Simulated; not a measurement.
# GaH₆NOSi₂: inputs that go wrong

Aim: try 3 inputs for GaH₆NOSi₂ as typed, read how each ends, and find what has to change.

Computed with an electronic-structure code, Gaussian basis. Level: the settings change from run to run.

### 1 The molecule

An earlier PBE0-D4 in a triple-zeta def2 set relaxation fixed the geometry.

SMILES `[NH2][Ga]1[O][SiH2][SiH2]1`, 11 atoms, charge 0, spin multiplicity 1.

Atoms are counted from 1 here; the program's logs count them from 0.

Bond lengths: N1–Ga2 1.800 Å, N1–H6 1.004 Å, N1–H7 1.006 Å, Ga2–O3 1.851 Å, Ga2–Si5 2.398 Å, O3–Si4 1.647 Å, Si4–Si5 2.366 Å, Si4–H8 1.490 Å, Si4–H9 1.490 Å, Si5–H10 1.488 Å, Si5–H11 1.488 Å. Angles: Ga2–N1–H6 124.6°, Ga2–N1–H7 122.5°, H6–N1–H7 112.9°, N1–Ga2–O3 115.9°, N1–Ga2–Si5 156.0°, O3–Ga2–Si5 88.1°, Ga2–O3–Si4 105.9°, O3–Si4–Si5 94.2°, O3–Si4–H8 112.7°, O3–Si4–H9 112.7°, Si5–Si4–H8 114.3°, Si5–Si4–H9 114.3°, H8–Si4–H9 108.3°, Ga2–Si5–Si4 71.8°, Ga2–Si5–H10 116.1°, Ga2–Si5–H11 116.0°, Si4–Si5–H10 119.7°, Si4–Si5–H11 119.6° and more.

### 2 Attempt 1

File in.yaml:

```yaml
crystal:
  periodic: [false, false, false]
  atoms:
    - {symbol: N, position_ang: [-0.980325, 1.633364, -0.232024]}
    - {symbol: Ga, position_ang: [-0.288826, 0.581972, -0.167740]}
    - {symbol: O, position_ang: [-0.505349, -0.149963, 0.861661]}
    - {symbol: Si, position_ang: [0.210357, -0.918504, 0.750120]}
    - {symbol: Si, position_ang: [0.739267, -0.530381, -0.673197]}
    - {symbol: H, position_ang: [-0.805186, 1.806214, -0.642715]}
    - {symbol: H, position_ang: [-1.457890, 1.802876, 0.220470]}
    - {symbol: H, position_ang: [-0.293730, -1.981092, 0.576912]}
    - {symbol: H, position_ang: [0.765265, -0.978179, 1.535425]}
    - {symbol: H, position_ang: [1.847491, -0.192123, -0.694213]}
    - {symbol: H, position_ang: [0.559179, -0.886380, -1.560470]}
basis:
  gaussian: {orbitals: ANO-RCC-VTZP, point_charges: [{charge: -1.00, position_ang: [5.361, 0.749, -0.517]}]}
hamiltonian: {xc: {name: PBE}}
correlation: {method: rpa}
```

On the command line:

```sh
> dft run in.yaml --threads 4 --pin off --events-out ev --progress --plain --max-ram 10444MiB
```

The log of the run:

```text
Functional definition: PBE
  name "PBE"
  cite "Perdew, Burke & Ernzerhof, Phys. Rev. Lett. 77, 3865 (1996) doi:10.1103/PhysRevLett.77.3865"
  parent pbe
  parameter kappa = 0.804
  parameter beta = 0.06672455060314922
  exchange = pbe_x(kappa = kappa, mu = beta*pi^2/3)
  correlation = pbe_c(beta = beta)
1502 factors; integrals over basis functions are off by at most 8.0e-4 eV
mean field evaluation 1: about -72150.0918 eV, gradient 1.8e2 eV
mean field evaluation 2: about -72150.0950 eV, gradient 1.8e2 eV
mean field evaluation 4: about -72173.0409 eV, gradient 1.2e2 eV
mean field evaluation 8: about -72197.2816 eV, gradient 2.3e0 eV
mean field evaluation 16: about -72197.2893 eV, gradient 5.5e-4 eV
mean field -72197.28928339 eV, -2653.2014440841 hartree, gradient 6.2e-6 eV, S^2 0.000000; 0 other end points of the search recorded, 0 dependent functions left out
21 core orbitals not correlated: weight in the atoms' cores, before any rotation towards them, 0.995 or more for the frozen orbitals, at most 0.003 for the correlated occupied ones
reference -72114.61651060 eV, -2650.1632757217 hartree; 19, 19 occupied and 215, 215 virtual orbitals, 1502 factors
Total energy: -72164.16482361 eV, -2651.9841426398 hartree
Relativity: scalar
```

It took 17 s on 4 threads of Arm Neoverse V1, shared host; peak memory 0.84 GiB.

Diagnosis: It ended without an error, which proves nothing about the input. The geometry is squeezed well below its size. The shortest distance is 0.48 Å (N1–H6), against 1.00 Å in the relaxed molecule. Its energy is no property of the relaxed molecule. Fix: use the relaxed coordinates, and remove the point charge.

### 3 Attempt 2

File in.yaml:

```yaml
crystal:
  periodic: [false, false, false]
  atoms:
    - {symbol: N, position_ang: [-3.375509, 5.457386, -0.771665]}
    - {symbol: Ga, position_ang: [-0.846896, 1.800794, -0.024503]}
    - {symbol: O, position_ang: [-1.357211, 0.310145, 2.896820]}
    - {symbol: Si, position_ang: [0.217316, -2.953207, 1.707743]}
    - {symbol: Si, position_ang: [2.864024, -1.565921, -2.442940]}
    - {symbol: H, position_ang: [-2.716262, 6.356159, -2.925910]}
    - {symbol: H, position_ang: [-4.736651, 5.784513, 1.016895]}
    - {symbol: H, position_ang: [-0.973390, -5.848969, 1.840114]}
    - {symbol: H, position_ang: [2.589320, -3.688670, 5.028132]}
    - {symbol: H, position_ang: [5.659299, -0.429321, -1.944428]}
    - {symbol: H, position_ang: [1.803353, -3.719582, -5.114529]}
basis:
  gaussian: {orbitals: def2-SVP, final_grid: {core_spheres: 20, valence_spheres: 16, degree: 47}}
hamiltonian: {xc: {name: r2SCAN50}}
scf: {lower_state_search: off}
output: {forces: true}
```

Launched as before.

The log of the run, shortened:

```text
Functional definition: r2SCAN50
  name "r2SCAN50"
  cite "Bursch, Neugebauer, Ehlert & Grimme, J. Chem. Phys. 156, 134105 (2022) doi:10.1063/5.0086040"
  cite "Furness, Kaplan, Ning, Perdew & Sun, J. Phys. Chem. Lett. 11, 8208 (2020) doi:10.1021/acs.jpclett.0c02405"
  cite "Furness, Kaplan, Ning, Perdew & Sun, J. Phys. Chem. Lett. 11, 9248 (2020) doi:10.1021/acs.jpclett.0c03077"
  parent r2scan
[...]
1238 factors; integrals over basis functions are off by at most 6.2e-4 eV
[...]
mean field -71700.25553355 eV, -2634.9357906794 hartree, gradient 3.9e-6 eV, S^2 0.000000; 0 other end points of the search recorded, 0 dependent functions left out
[...]
reference -71700.25554723 eV, -2634.9357911820 hartree; 40, 40 occupied and 86, 86 virtual orbitals, 1238 factors
Total energy: -71700.25554723 eV, -2634.9357911820 hartree
[...]
Atom 2 at    -1.357211     0.310145     2.896820 Å, force     0.305365     0.073510    -1.054692 eV/Å
Atom 3 at     0.217316    -2.953207     1.707743 Å, force    -0.378850    -1.506245     0.929645 eV/Å
Atom 4 at     2.864024    -1.565921    -2.442940 Å, force     1.301437    -0.002082    -0.499565 eV/Å
Atom 5 at    -2.716262     6.356159    -2.925910 Å, force    -0.405981    -0.527031     1.541337 eV/Å
Atom 6 at    -4.736651     5.784513     1.016895 Å, force     1.510080    -0.206452    -1.907060 eV/Å
Atom 7 at    -0.973390    -5.848969     1.840114 Å, force     0.670005     1.777184    -0.114387 eV/Å
Atom 8 at     2.589320    -3.688670     5.028132 Å, force    -0.446455     0.152408    -0.676539 eV/Å
Atom 9 at     5.659299    -0.429321    -1.944428 Å, force    -1.794535    -0.801888    -0.435888 eV/Å
Atom 10 at     1.803353    -3.719582    -5.114529 Å, force     0.494871     0.791772     0.939683 eV/Å
Dipole moment:     0.740667    -0.304254    -0.698143 e Å
Checks for a lower state left out: stability, starts, cluster_reference, orbital_swaps, neighbouring_geometries, increment
```

Wall time 6.5 s (4 threads of Arm Neoverse V1, shared host); peak memory 0.53 GiB.

Diagnosis: It ended without an error, which proves nothing about the input. The geometry is stretched to more than twice its size. The shortest distance is 2.27 Å (N1–H7), against 1.00 Å in the relaxed molecule. Its energy is no property of the relaxed molecule. Cure: use the relaxed coordinates.

### 4 Attempt 3

File in.yaml:

```yaml
crystal:
  periodic: [false, false, false]
  atoms:
    - {symbol: N, position_ang: [-1.400464, 2.333376, -0.331463]}
    - {symbol: Ga, position_ang: [-0.412609, 0.831388, -0.239628]}
    - {symbol: O, position_ang: [-0.721927, -0.249939, 1.230945]}
    - {symbol: Si, position_ang: [0.300510, -1.530841, 1.071600]}
    - {symbol: Si, position_ang: [1.232112, -0.757687, -0.961711]}
    - {symbol: H, position_ang: [-1.341977, 3.010356, -1.071191]}
    - {symbol: H, position_ang: [-2.082701, 2.575537, 0.367450]}
    - {symbol: H, position_ang: [-0.419614, -2.830131, 0.961520]}
    - {symbol: H, position_ang: [2.689273, -0.224462, -0.691733]}
    - {symbol: H, position_ang: [2.639273, -0.274462, -0.991733]}
    - {symbol: H, position_ang: [0.931965, -1.477300, -2.229242]}
basis:
  gaussian: {orbitals: "6-31G*", fitting: {mean_field: def2-universal-jkfit}, point_charges: [{charge: -1.00, position_ang: [7.103, 0.417, 0.352]}]}
magnetization: {spin_polarized: true, initial_magnetization: 2}
hamiltonian: {xc: {name: wB97X}}
output: {forces: true}
```

Launched as before.

The log of the run, shortened:

```text
Functional definition: wB97X
  name "wB97X"
  cite "Chai & Head-Gordon, J. Chem. Phys. 128, 084106 (2008) doi:10.1063/1.2834918"
  cite "Becke, J. Chem. Phys. 107, 8554 (1997) doi:10.1063/1.475007"
[...]
  # The coefficients of nought are those of the uniform gas.
[...]
      + exact_x_lr(omega)
[...]
      + integral(e_c_pw_opposite_spin*poly(b97_u_opposite, 1, cos1, cos2, cos3, cos4))
784 factors; integrals over basis functions are off by at most 7.6e-2 eV
784 factors; integrals over basis functions are off by at most 3.9e-7 eV
[...]
mean field -71742.75501539 eV, -2636.4976178295 hartree, gradient 4.5e-5 eV, S^2 2.008201; 4 other end points of the search recorded, 0 dependent functions left out
[...]
reference -71742.75497943 eV, -2636.4976165080 hartree; 41, 39 occupied and 74, 76 virtual orbitals, 784 factors
Total energy: -71742.75497943 eV, -2636.4976165080 hartree
[...]
Atom 1 at    -0.412609     0.831388    -0.239628 Å, force     0.342772    -0.987667    -0.804177 eV/Å
Atom 2 at    -0.721927    -0.249939     1.230945 Å, force    -0.323454     0.207976     0.745235 eV/Å
Atom 3 at     0.300510    -1.530841     1.071600 Å, force     0.442840     0.008569    -0.273333 eV/Å
Atom 4 at     1.232112    -0.757687    -0.961711 Å, force    -8.191387    -1.347170     0.240683 eV/Å
Atom 5 at    -1.341977     3.010356    -1.071191 Å, force     0.040782     0.107809    -0.104399 eV/Å
Atom 6 at    -2.082701     2.575537     0.367450 Å, force    -0.052858     0.005695     0.121189 eV/Å
Atom 7 at    -0.419614    -2.830131     0.961520 Å, force    -0.176738    -0.311049     0.047552 eV/Å
Atom 8 at     2.689273    -0.224462    -0.691733 Å, force    20.848069    18.312545   105.360265 eV/Å
Atom 9 at     2.639273    -0.274462    -0.991733 Å, force   -13.305219   -16.283537  -105.149983 eV/Å
Atom 10 at     0.931965    -1.477300    -2.229242 Å, force     0.525468     0.068478    -0.132080 eV/Å
Dipole moment:     0.912536     0.338355    -0.423259 e Å
```

It took 12 s on 4 threads of Arm Neoverse V1, shared host; peak memory 0.71 GiB.

**Diagnosis.** The run converged, but a converged run isn't a right one. One atom was put on top of another. The shortest distance is 0.31 Å (H9–H10), against 1.00 Å in the relaxed molecule. It also asks for charge 0 and multiplicity 3, another species or state than the molecule above. Its energy is no property of the relaxed molecule. Cure: restore the atom's position, and remove the point charge, and set charge and spin to those of the species named.

### 5 How the tries ended

```
attempt              level      ended                                                  cause   time
      1   RPA/ANO-RCC-VTZP  converged           the geometry is squeezed well below its size   17 s
      2  r2SCAN50/def2-SVP  converged  the geometry is stretched to more than twice its size  6.5 s
      3       wB97X/6-31G*  converged                     one atom was put on top of another   12 s
```

**Reading.** 3 converged. The dangerous case is the input that converges on a wrong geometry, charge, spin, basis or grid: often only a look at the input shows it.
